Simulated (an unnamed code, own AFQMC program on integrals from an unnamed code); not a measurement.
# SbH₃+ (doublet): AFQMC on the coupled-cluster ladder at scale of all distances = 1.302, def2-SVP, part 2 of 2

unnamed code, Gaussian basis, and an in-house AFQMC program on its integrals; all values are calculated; def2-SVP, frozen cores. Earlier steps stand in the parts before.

### 10 Phaseless AFQMC, CISD trial on UHF

It reads the integrals that the CCSD(T) run on this determinant wrote.

Launch:

```sh
> afqmc ham --method phaseless --trial cisd --walkers 60 --populations 1 --least-time 40 --time-step 0.005 --steps-per-block 50 --equilibration-blocks 40 --max-blocks 300 --target-error 0.00064 --factor-cut 1e-05 --start spin_pure --seed 8158 --release-times 0.24,0.51,0.99,1.62,2.4 --release-step 0.03 --release-every 4 --taylor-order 6
```

What it wrote:

```text
orbitals 32  electrons 4 3  factors 235 of 487
reference energy -240.53709601 Eh
CCSD correlation -0.13097273 Eh in 15 cycles, weight of the determinant in the CISD state 0.7635
energy of the start -240.656913 Eh
 block  time / (1/Eh)  mean weight  energy / Eh
     1     0.250  0.9974  -240.659563
     2     0.500  0.9996  -240.661778
     3     0.750  0.9999  -240.664208
     4     1.000  0.9994  -240.665664
     5     1.250  1.0017  -240.667765
     6     1.500  1.0002  -240.667963
     7     1.750  0.9996  -240.668491
     8     2.000  0.9988  -240.668667
     9     2.250  0.9992  -240.670479
    10     2.500  1.0008  -240.671471
    11     2.750  0.9995  -240.672234
    16     4.000  0.9988  -240.673350
    21     5.250  1.0008  -240.671911
    26     6.500  0.9992  -240.674881
    31     7.750  1.0006  -240.675059
    36     9.000  1.0006  -240.675707
    41    10.250  0.9984  -240.680696
    46    11.500  0.9996  -240.672550
    51    12.750  1.0008  -240.673239
    56    14.000  1.0010  -240.677196
    61    15.250  0.9977  -240.676323
    66    16.500  0.9993  -240.682137
    71    17.750  1.0007  -240.669068
    76    19.000  0.9990  -240.673946
    81    20.250  1.0007  -240.678298
    86    21.500  0.9989  -240.676228
    91    22.750  0.9985  -240.671949
    96    24.000  1.0013  -240.678125
   101    25.250  1.0002  -240.673950
   106    26.500  0.9995  -240.676052
   111    27.750  1.0014  -240.672334
   116    29.000  1.0002  -240.678212
   121    30.250  1.0017  -240.677480
   126    31.500  1.0006  -240.677172
   131    32.750  1.0010  -240.676423
   136    34.000  1.0013  -240.672307
   141    35.250  0.9995  -240.668608
   146    36.500  1.0007  -240.671461
   151    37.750  0.9999  -240.677450
   156    39.000  0.9999  -240.678340
   161    40.250  0.9995  -240.675133
   166    41.500  0.9996  -240.673963
   171    42.750  1.0005  -240.678299
   176    44.000  1.0008  -240.677259
   181    45.250  0.9994  -240.672110
   186    46.500  0.9983  -240.671098
   191    47.750  1.0011  -240.673575
   196    49.000  1.0018  -240.672948
blocks merged  error / Eh  count
     1  0.000252  160
     2  0.000327  80
     4  0.000415  40
     8  0.000455  20
    16  0.000515  10
released: time / (1/Eh)  energy / Eh  error  mean overlap
  0.24  -240.674405  0.000639  1.0007
  0.51  -240.674427  0.000495  1.0087
  0.99  -240.674471  0.000418  1.0125
  1.62  -240.675447  0.000535  1.0035
  2.40  -240.676307  0.000641  0.9931
energy -240.674515 +/- 0.000455 Eh
```

Energy -6549.0872 ± 0.0124 eV. Caveats: constraint bias not in the error.

### 11 CCSD(T) on ROHF

File in.yaml:

```yaml
crystal:
  periodic: [false, false, false]
  atoms:
    - {symbol: Sb, position_ang: [0.000047, -0.000021, -0.016880]}
    - {symbol: H, position_ang: [2.066643, 0.017560, 0.685443]}
    - {symbol: H, position_ang: [-1.050649, 1.783879, 0.674584]}
    - {symbol: H, position_ang: [-1.021685, -1.798948, 0.679042]}
basis:
  gaussian: {orbitals: def2-SVP}
total_charge: 1
magnetization: {spin_polarized: false, initial_magnetization: 1}
correlation: {method: ccsd_t, electrons: outside_noble_gas, hamiltonian_folder: ham}
```

Launch:

```sh
> dft run in.yaml --threads 1 --pin off --events-out ev --progress --plain --max-ram 1382MiB
```

What it wrote, shortened:

```text
Functional definition: HF
  name "HF"
  cite "Fock, Z. Phys. 61, 126 (1930) doi:10.1007/BF01340294"
  parent pbe
[...]
487 factors; integrals over basis functions are off by at most 6.4e-4 eV
[...]
mean field -6545.07991693 eV, -240.5272505326 hartree, gradient 4.7e-6 eV, S^2 0.750000; 2 other end points of the search recorded, 0 dependent functions left out
[...]
determinant -6545.07991693 eV, -240.5272505326 hartree, with singles and doubles -6548.90548858 eV, -240.6678376978 hartree
determinant -6542.39402825 eV, -240.4285459443 hartree, with singles and doubles -6546.87727656 eV, -240.5933022806 hartree
determinant -6542.37142218 eV, -240.4277151867 hartree, with singles and doubles -6546.92648357 eV, -240.5951106052 hartree
9 core orbitals not correlated: weight in the atoms' cores, before any rotation towards them, 1.000 or more for the frozen orbitals, at most 0.000 for the correlated occupied ones
reference -6545.07991693 eV, -240.5272505326 hartree; 4, 3 occupied and 28, 29 virtual orbitals, 487 factors
second order -2.75057787 eV of doubles, -0.03973921 eV of singles
cycle   1  -3.82519013 eV  change    3.8e-4 eV  update   9.1e-4
[...]
cycle   9  -3.82514036 eV  change    6.6e-7 eV  update   9.3e-7
perturbative correction -0.15526589 eV, -0.0057059163 hartree
Total energy: -6549.06032318 eV, -240.6735277645 hartree
```

It took 1.9 s on 1 thread of Arm Neoverse V1, shared host.

From the report: correlation -3.9804 eV; T1 0.026; largest double amplitude 0.09.

This run also writes the integrals to the folder ham.

### 12 CCSDT(Q) on ROHF

Edit in.yaml of step 11 so:

```diff
@@ -11,2 +11,2 @@
 magnetization: {spin_polarized: false, initial_magnetization: 1}
-correlation: {method: ccsd_t, electrons: outside_noble_gas, hamiltonian_folder: ham}
+correlation: {method: ccsdt_q, electrons: outside_noble_gas}
```

Same command.

What it wrote, shortened:

```text
Functional definition: HF
  name "HF"
  cite "Fock, Z. Phys. 61, 126 (1930) doi:10.1007/BF01340294"
  parent pbe
[...]
855 factors; integrals over basis functions are off by at most 1.9e-7 eV
[...]
mean field -6545.07993844 eV, -240.5272513232 hartree, gradient 4.9e-6 eV, S^2 0.750000; 2 other end points of the search recorded, 0 dependent functions left out
[...]
determinant -6545.07993844 eV, -240.5272513232 hartree, with singles and doubles -6548.90551675 eV, -240.6678387329 hartree
determinant -6542.39404996 eV, -240.4285467422 hartree, with singles and doubles -6546.87730512 eV, -240.5933033302 hartree
determinant -6542.37144353 eV, -240.4277159710 hartree, with singles and doubles -6546.92650252 eV, -240.5951113015 hartree
9 core orbitals not correlated: weight in the atoms' cores, before any rotation towards them, 1.000 or more for the frozen orbitals, at most 0.000 for the correlated occupied ones
reference -6545.07993844 eV, -240.5272513232 hartree; 4, 3 occupied and 28, 29 virtual orbitals, 855 factors
second order -2.75060887 eV of doubles, -0.03973943 eV of singles
cycle   1  -3.38692097 eV  change   -6.0e-1 eV  update   9.7e-2
[...]
cycle  17  -4.04032853 eV  change   -5.5e-7 eV  update   4.3e-7
perturbative correction -0.00864725 eV, -0.0003177805 hartree
Total energy: -6549.12891422 eV, -240.6760484387 hartree
```

Run time: 12 s. Hardware: 1 thread of Arm Neoverse V1, shared host.

From the report: correlation -4.0490 eV; T1 0.028; largest double amplitude 0.11.

### 13 Phaseless AFQMC, CISD trial on ROHF

It reads the integrals that the CCSD(T) run on this determinant wrote.

Launch:

```sh
> afqmc ham --method phaseless --trial cisd --walkers 60 --populations 1 --least-time 40 --time-step 0.005 --steps-per-block 50 --equilibration-blocks 40 --max-blocks 300 --target-error 0.00064 --factor-cut 1e-05 --start spin_pure --seed 8158 --release-times 0.24,0.51,0.99,1.62,2.4 --release-step 0.03 --release-every 4 --taylor-order 6
```

What it wrote:

```text
orbitals 32  electrons 4 3  factors 235 of 487
reference energy -240.52725053 Eh
CCSD correlation -0.14057120 Eh in 12 cycles, weight of the determinant in the CISD state 0.8490
energy of the start -240.667820 Eh
 block  time / (1/Eh)  mean weight  energy / Eh
     1     0.250  0.9972  -240.666427
     2     0.500  0.9995  -240.666408
     3     0.750  1.0002  -240.666863
     4     1.000  0.9995  -240.667446
     5     1.250  1.0020  -240.668135
     6     1.500  1.0002  -240.669348
     7     1.750  0.9998  -240.670327
     8     2.000  0.9990  -240.669460
     9     2.250  0.9992  -240.670009
    10     2.500  1.0004  -240.670279
    11     2.750  0.9995  -240.671001
    16     4.000  0.9994  -240.672003
    21     5.250  1.0015  -240.674027
    26     6.500  1.0000  -240.694231
    31     7.750  1.0006  -240.675572
    36     9.000  1.0005  -240.675819
    41    10.250  0.9987  -240.678732
    46    11.500  0.9990  -240.671380
    51    12.750  1.0011  -240.674352
    56    14.000  1.0004  -240.675948
    61    15.250  0.9994  -240.672560
    66    16.500  0.9989  -240.675454
    71    17.750  0.9996  -240.670191
    76    19.000  0.9988  -240.670682
    81    20.250  0.9996  -240.678620
    86    21.500  0.9989  -240.674237
    91    22.750  0.9980  -240.673899
    96    24.000  1.0006  -240.677498
   101    25.250  1.0015  -240.672831
   106    26.500  1.0000  -240.674504
   111    27.750  1.0014  -240.673989
   116    29.000  1.0005  -240.681510
   121    30.250  1.0018  -240.675584
   126    31.500  1.0012  -240.671108
   131    32.750  1.0026  -240.670571
   136    34.000  1.0006  -240.671981
   141    35.250  0.9994  -240.671734
   146    36.500  1.0008  -240.672303
   151    37.750  1.0002  -240.679325
   156    39.000  0.9987  -240.683434
   161    40.250  0.9995  -240.678352
   166    41.500  0.9996  -240.675084
   171    42.750  1.0007  -240.674809
   176    44.000  1.0008  -240.679685
   181    45.250  0.9990  -240.674992
   186    46.500  0.9985  -240.676768
   191    47.750  1.0011  -240.675341
   196    49.000  1.0016  -240.669896
blocks merged  error / Eh  count
     1  0.000265  160
     2  0.000343  80
     4  0.000432  40
     8  0.000513  20
    16  0.000570  10
released: time / (1/Eh)  energy / Eh  error  mean overlap
  0.24  -240.674681  0.000649  1.0007
  0.51  -240.674987  0.000557  1.0009
  0.99  -240.675352  0.000405  0.9928
  1.62  -240.676128  0.000468  0.9768
  2.40  -240.675885  0.000451  0.9756
energy -240.674664 +/- 0.000513 Eh
```

Energy -6549.0912 ± 0.0140 eV. Caveats: constraint bias not in the error.

### 14 AFQMC on the ladder

On the UHF determinant, counted from CCSDT(Q) (a yardstick, not exact):

| level | energy (eV) | from CCSDT(Q) (kcal/mol) | statistical error (kcal/mol) |
| --- | --- | --- | --- |
| HF | -6545.3478 | +87.14 |  |
| MP2 | -6547.5523 | +36.30 |  |
| CCSD | -6548.9118 | +4.95 |  |
| CCSD(T) | -6549.0469 | +1.84 |  |
| CCSDT(Q) | -6549.1265 | 0.00 |  |
| Phaseless AFQMC, CISD trial, step 0.005, 60 walkers | -6549.0872 | +0.91 | 0.29 |

On the ROHF determinant, counted from CCSDT(Q) (a yardstick, not exact):

| level | energy (eV) | from CCSDT(Q) (kcal/mol) | statistical error (kcal/mol) |
| --- | --- | --- | --- |
| HF | -6545.0799 | +93.37 |  |
| MP2 | -6547.8702 | +29.03 |  |
| CCSD | -6548.9051 | +5.16 |  |
| CCSD(T) | -6549.0603 | +1.58 |  |
| CCSDT(Q) | -6549.1289 | 0.00 |  |
| Phaseless AFQMC, CISD trial, step 0.005, 60 walkers | -6549.0912 | +0.87 | 0.32 |

The functionals' totals stand on their own zeros and serve differences with other points: PBE -6573.529 eV; r2SCAN -6575.987 eV; PBE0 -6573.507 eV; B3LYP -6575.964 eV; wB97M-V -6571.748 eV; B2PLYP -6565.421 eV.

### 15 Outcome

This closing draws on all 2 parts.

```
                                         quantity                  value
                     CCSD(T) on UHF from CCSDT(Q)         +1.84 kcal/mol
 Phaseless AFQMC, CISD trial on UHF from CCSDT(Q)  +0.91 ± 0.29 kcal/mol
                    CCSD(T) on ROHF from CCSDT(Q)         +1.58 kcal/mol
Phaseless AFQMC, CISD trial on ROHF from CCSDT(Q)  +0.87 ± 0.32 kcal/mol
```

**Reading.** On UHF the phaseless walk with the CISD trial lies +0.91 kcal/mol from CCSDT(Q), 3 times its error bar. On ROHF the phaseless walk with the CISD trial lies +0.87 kcal/mol from CCSDT(Q), within three error bars. Error bars are statistical and leave out the constraint, the time step and what remains of the start. Sb carries a core potential, and spin-orbit coupling is left out.
